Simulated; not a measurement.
**BGeCl (triplet): correlated methods under varied settings**

What do other methods and options give for BGeCl (triplet) at this geometry, and how long do they take?

The runs use an electronic-structure code, Gaussian basis; the settings change from run to run.

26 further runs of the same task are left out: 15 that didn't finish, 11 set aside as unsound or not needed.

### 1 The geometry

The geometry is a PBE0/def2-TZVP stationary point (not a proven minimum). No spin-orbit coupling is included. The filled d shell of Ge may be among the frozen orbitals whatever the setting's name suggests; the logs give the count.

3 atoms, charge 0, spin multiplicity 3.

Atoms are counted from 1 here; the program's logs count them from 0.

Bond lengths: Cl1–B2 1.692 Å, B2–Ge3 1.952 Å. Angles: Cl1–B2–Ge3 180.0°.

### 2 BCCD(T) on UHF/def2-SVP

in.yaml reads:

```yaml
crystal:
  periodic: [false, false, false]
  atoms:
    - {symbol: Cl, position_ang: [0.000000, 0.000000, -1.778800]}
    - {symbol: B, position_ang: [0.000000, 0.000000, -0.086600]}
    - {symbol: Ge, position_ang: [0.000000, 0.000000, 1.865400]}
basis:
  gaussian: {orbitals: def2-SVP}
magnetization: {spin_polarized: true, initial_magnetization: 2}
correlation: {method: bccd_t, electrons: outside_noble_gas}
accuracy: high
scf: {lower_state_search: full}
```

Launch:

```console
$ dft run in.yaml --threads 1 --pin off --events-out ev --progress --plain --max-ram 2393MiB
```

Log (excerpt; [...] marks lines left out):

```text
Functional definition: HF
  name "HF"
  cite "Fock, Z. Phys. 61, 126 (1930) doi:10.1007/BF01340294"
  parent pbe
[...]
1122 factors; integrals over basis functions are off by at most 4.2e-9 eV
[...]
mean field -69636.47245027 eV, -2559.0931612512 hartree, gradient 1.7e-8 eV, S^2 2.020136; 11 other end points of the search recorded, 0 dependent functions left out
determinant -69636.47245027 eV, -2559.0931612512 hartree, with singles and doubles -69644.36049693 eV, -2559.3830416190 hartree
determinant -69633.97137063 eV, -2559.0012482695 hartree, with singles and doubles -69642.18895559 eV, -2559.3032389469 hartree
determinant -69633.67048490 eV, -2558.9901909230 hartree, with singles and doubles -69641.24241793 eV, -2559.2684543296 hartree
20 core orbitals not correlated: weight in the atoms' cores, before any rotation towards them, 0.999 or more for the frozen orbitals, at most 0.000 for the correlated occupied ones
reference -69636.47245027 eV, -2559.0931612512 hartree; 8, 6 occupied and 36, 38 virtual orbitals, 1122 factors
second order -7.01534159 eV of doubles, -0.00000000 eV of singles
cycle   1  -7.87154099 eV  change    1.7e-2 eV  update   1.1e-2
[...]
cycle  20  -7.86865619 eV  change  -4.2e-10 eV  update   1.2e-9
perturbative correction -0.31218738 eV, -0.0114726748 hartree
Total energy: -69644.65329385 eV, -2559.3938017075 hartree
```

Run time: 45 s. Hardware: 1 thread of AMD EPYC, shared host; peak memory 0.3 GiB.

From the report: ⟨S²⟩ of the determinant 2.020 (pure triplet: 2.00); correlation -8.1808 eV; largest double amplitude 0.09.

### 3 CCSD(T)/cc-pVDZ

in.yaml reads:

```yaml
crystal:
  periodic: [false, false, false]
  atoms:
    - {symbol: Cl, position_ang: [0.000000, 0.000000, -1.778800]}
    - {symbol: B, position_ang: [0.000000, 0.000000, -0.086600]}
    - {symbol: Ge, position_ang: [0.000000, 0.000000, 1.865400]}
basis:
  gaussian: {orbitals: cc-pVDZ, fitting: {mean_field: def2-universal-jkfit}}
magnetization: {spin_polarized: true, initial_magnetization: 2}
hamiltonian: {xc: {name: r2SCAN}, pseudopotentials: {relativity: scalar}}
correlation: {method: ccsd_t, electrons: outside_noble_gas}
```

Launched as before.

Log (excerpt; [...] marks lines left out):

```text
Functional definition: r2SCAN
  name "r2SCAN"
  cite "Furness, Kaplan, Ning, Perdew & Sun, J. Phys. Chem. Lett. 11, 8208 (2020) doi:10.1021/acs.jpclett.0c02405"
  cite "Furness, Kaplan, Ning, Perdew & Sun, J. Phys. Chem. Lett. 11, 9248 (2020) doi:10.1021/acs.jpclett.0c03077"
  parent r2scan
[...]
469 factors; integrals over basis functions are off by at most 3.5e-2 eV
[...]
mean field -70213.32494171 eV, -2580.2920993068 hartree, gradient 3.1e-6 eV, S^2 2.012680; 0 other end points of the search recorded, 0 dependent functions left out
20 core orbitals not correlated: weight in the atoms' cores, before any rotation towards them, 0.999 or more for the frozen orbitals, at most 0.000 for the correlated occupied ones
reference -70146.66141067 eV, -2577.8422597273 hartree; 8, 6 occupied and 31, 33 virtual orbitals, 469 factors
second order -7.39622904 eV of doubles, -0.26986982 eV of singles
cycle   1  -7.94411919 eV  change   -2.9e-1 eV  update   8.5e-2
[...]
cycle   9  -8.22158486 eV  change   -7.2e-6 eV  update   1.7e-5
perturbative correction -0.31926846 eV, -0.0117328995 hartree
Total energy: -70155.20226399 eV, -2578.1561302975 hartree
Relativity: scalar
```

Wall time 12 s (1 thread of AMD EPYC, shared host).

From the report: ⟨S²⟩ of the determinant 2.013 (pure triplet: 2.00); correlation -8.5409 eV; T1 0.016; largest double amplitude 0.09. The orbitals are Kohn-Sham ones, so correlation energy and T1 don't compare with those on Hartree-Fock orbitals.

### 4 BCCD(T) on ROHF/cc-pVDZ

in.yaml reads:

```yaml
crystal:
  periodic: [false, false, false]
  atoms:
    - {symbol: Cl, position_ang: [0.000000, 0.000000, -1.778800]}
    - {symbol: B, position_ang: [0.000000, 0.000000, -0.086600]}
    - {symbol: Ge, position_ang: [0.000000, 0.000000, 1.865400]}
basis:
  gaussian: {orbitals: cc-pVDZ}
magnetization: {spin_polarized: false, initial_magnetization: 2}
correlation: {method: bccd_t, electrons: outside_noble_gas}
accuracy: high
```

Launched as before.

Log (excerpt; [...] marks lines left out):

```text
Functional definition: HF
  name "HF"
  cite "Fock, Z. Phys. 61, 126 (1930) doi:10.1007/BF01340294"
  parent pbe
[...]
1156 factors; integrals over basis functions are off by at most 4.4e-9 eV
[...]
mean field -69647.38836701 eV, -2559.4943137922 hartree, gradient 2.4e-8 eV, S^2 2.000000; 6 other end points of the search recorded, 0 dependent functions left out
[...]
determinant -69647.38836701 eV, -2559.4943137922 hartree, with singles and doubles -69655.37399800 eV, -2559.7877803183 hartree
determinant -69644.85677425 eV, -2559.4012794743 hartree, with singles and doubles -69653.16749053 eV, -2559.7066926643 hartree
determinant -69644.46379669 eV, -2559.3868378154 hartree, with singles and doubles -69652.25903068 eV, -2559.6733073806 hartree
20 core orbitals not correlated: weight in the atoms' cores, before any rotation towards them, 0.999 or more for the frozen orbitals, at most 0.000 for the correlated occupied ones
reference -69647.38836701 eV, -2559.4943137922 hartree; 8, 6 occupied and 31, 33 virtual orbitals, 1156 factors
second order -7.08473064 eV of doubles, -0.04991378 eV of singles
cycle   1  -7.97282603 eV  change    1.3e-2 eV  update   1.2e-2
[...]
cycle  19  -7.96982799 eV  change  -2.9e-10 eV  update   1.2e-9
perturbative correction -0.30848094 eV, -0.0113364654 hartree
Total energy: -69655.66667594 eV, -2559.7985360340 hartree
```

It took 27 s on 1 thread of AMD EPYC, shared host; peak memory 0.25 GiB.

From the report: correlation -8.2783 eV; largest double amplitude 0.09.

### 5 CCSDT(Q) on UHF/STO-3G

in.yaml reads:

```yaml
crystal:
  periodic: [false, false, false]
  atoms:
    - {symbol: Cl, position_ang: [0.000000, 0.000000, -1.778800]}
    - {symbol: B, position_ang: [0.000000, 0.000000, -0.086600]}
    - {symbol: Ge, position_ang: [0.000000, 0.000000, 1.865400]}
basis:
  gaussian: {orbitals: STO-3G}
magnetization: {spin_polarized: true, initial_magnetization: 2}
correlation: {method: ccsdt_q, electrons: outside_noble_gas}
accuracy: high
output: {forces: true}
```

Launched as before.

Log (excerpt; [...] marks lines left out):

```text
Functional definition: HF
  name "HF"
  cite "Fock, Z. Phys. 61, 126 (1930) doi:10.1007/BF01340294"
  parent pbe
[...]
475 factors; integrals over basis functions are off by at most 5.2e-9 eV
[...]
mean field -68861.37847235 eV, -2530.6089829399 hartree, gradient 2.2e-8 eV, S^2 2.012122; 5 other end points of the search recorded, 0 dependent functions left out
determinant -68861.37847235 eV, -2530.6089829399 hartree, with singles and doubles -68863.84523399 eV, -2530.6996347582 hartree
determinant -68858.96645992 eV, -2530.5203431182 hartree, with singles and doubles -68860.62853005 eV, -2530.5814230690 hartree
determinant -68858.66132277 eV, -2530.5091295349 hartree, with singles and doubles -68862.05076126 eV, -2530.6336891019 hartree
20 core orbitals not correlated, not the lowest: weight in the atoms' cores, before any rotation towards them, 0.631 or more for the frozen orbitals, at most 0.270 for the correlated occupied ones
reference -68861.37847235 eV, -2530.6089829399 hartree; 8, 6 occupied and 4, 6 virtual orbitals, 475 factors
second order -1.98865076 eV of doubles, -0.00000000 eV of singles
cycle   1  -2.27523088 eV  change   -2.9e-1 eV  update   7.9e-2
[...]
cycle  26  -2.58404336 eV  change  -7.2e-10 eV  update  7.2e-10
perturbative correction -0.00881480 eV, -0.0003239378 hartree
[...]
Total energy: -68863.97133051 eV, -2530.7042687198 hartree
Atom 0 at     0.000000     0.000000    -1.778800 Å, force    -0.000000    -0.000000    -2.389105 eV/Å
Atom 1 at     0.000000     0.000000    -0.086600 Å, force     0.000000     0.000000     5.529452 eV/Å
Atom 2 at     0.000000     0.000000     1.865400 Å, force    -0.000000    -0.000000    -3.140347 eV/Å
Dipole moment:     0.000000     0.000000     0.134511 e Å
```

Run time: 35 s. Hardware: 1 thread of AMD EPYC, shared host; peak memory 0.31 GiB.

From the report: ⟨S²⟩ of the determinant 2.012 (pure triplet: 2.00); correlation -2.5929 eV; T1 0.013; largest double amplitude 0.17.

### 6 All runs side by side

Where basis and cores are those of an earlier UCCSDT(Q)/cc-pVDZ run (-69655.7284 eV), and the state is the same kind, the miss against it is given.

| level | correlated | functions | energy (eV) | from UCCSDT(Q) (meV) | time |
| --- | --- | --- | --- | --- | --- |
| BCCD(T) on UHF/def2-SVP | outside noble gas | 64 | -69644.6533 |  | 45 s |
| CCSD(T)/cc-pVDZ (on r2SCAN orbitals, relativity set) | outside noble gas | 59 | -70155.2023 |  | 12 s |
| BCCD(T) on ROHF/cc-pVDZ | outside noble gas | 59 | -69655.6667 | 61.7 | 27 s |
| CCSDT(Q) on UHF/STO-3G | outside noble gas | 32 | -68863.9713 |  | 35 s |

### 7 What came out

| quantity | value |
| --- | --- |
| runs | 4 |
| quickest | CCSD(T)/cc-pVDZ (on r2SCAN orbitals, relativity set), 12 s |
| slowest | BCCD(T) on UHF/def2-SVP, 45 s |

**Reading.** Total energies in different bases, with other cores or another treatment of relativity can't be set against each other. BCCD(T) on UHF/def2-SVP took 4 times as long as CCSD(T)/cc-pVDZ (on r2SCAN orbitals, relativity set); the jobs differ in more than the method.
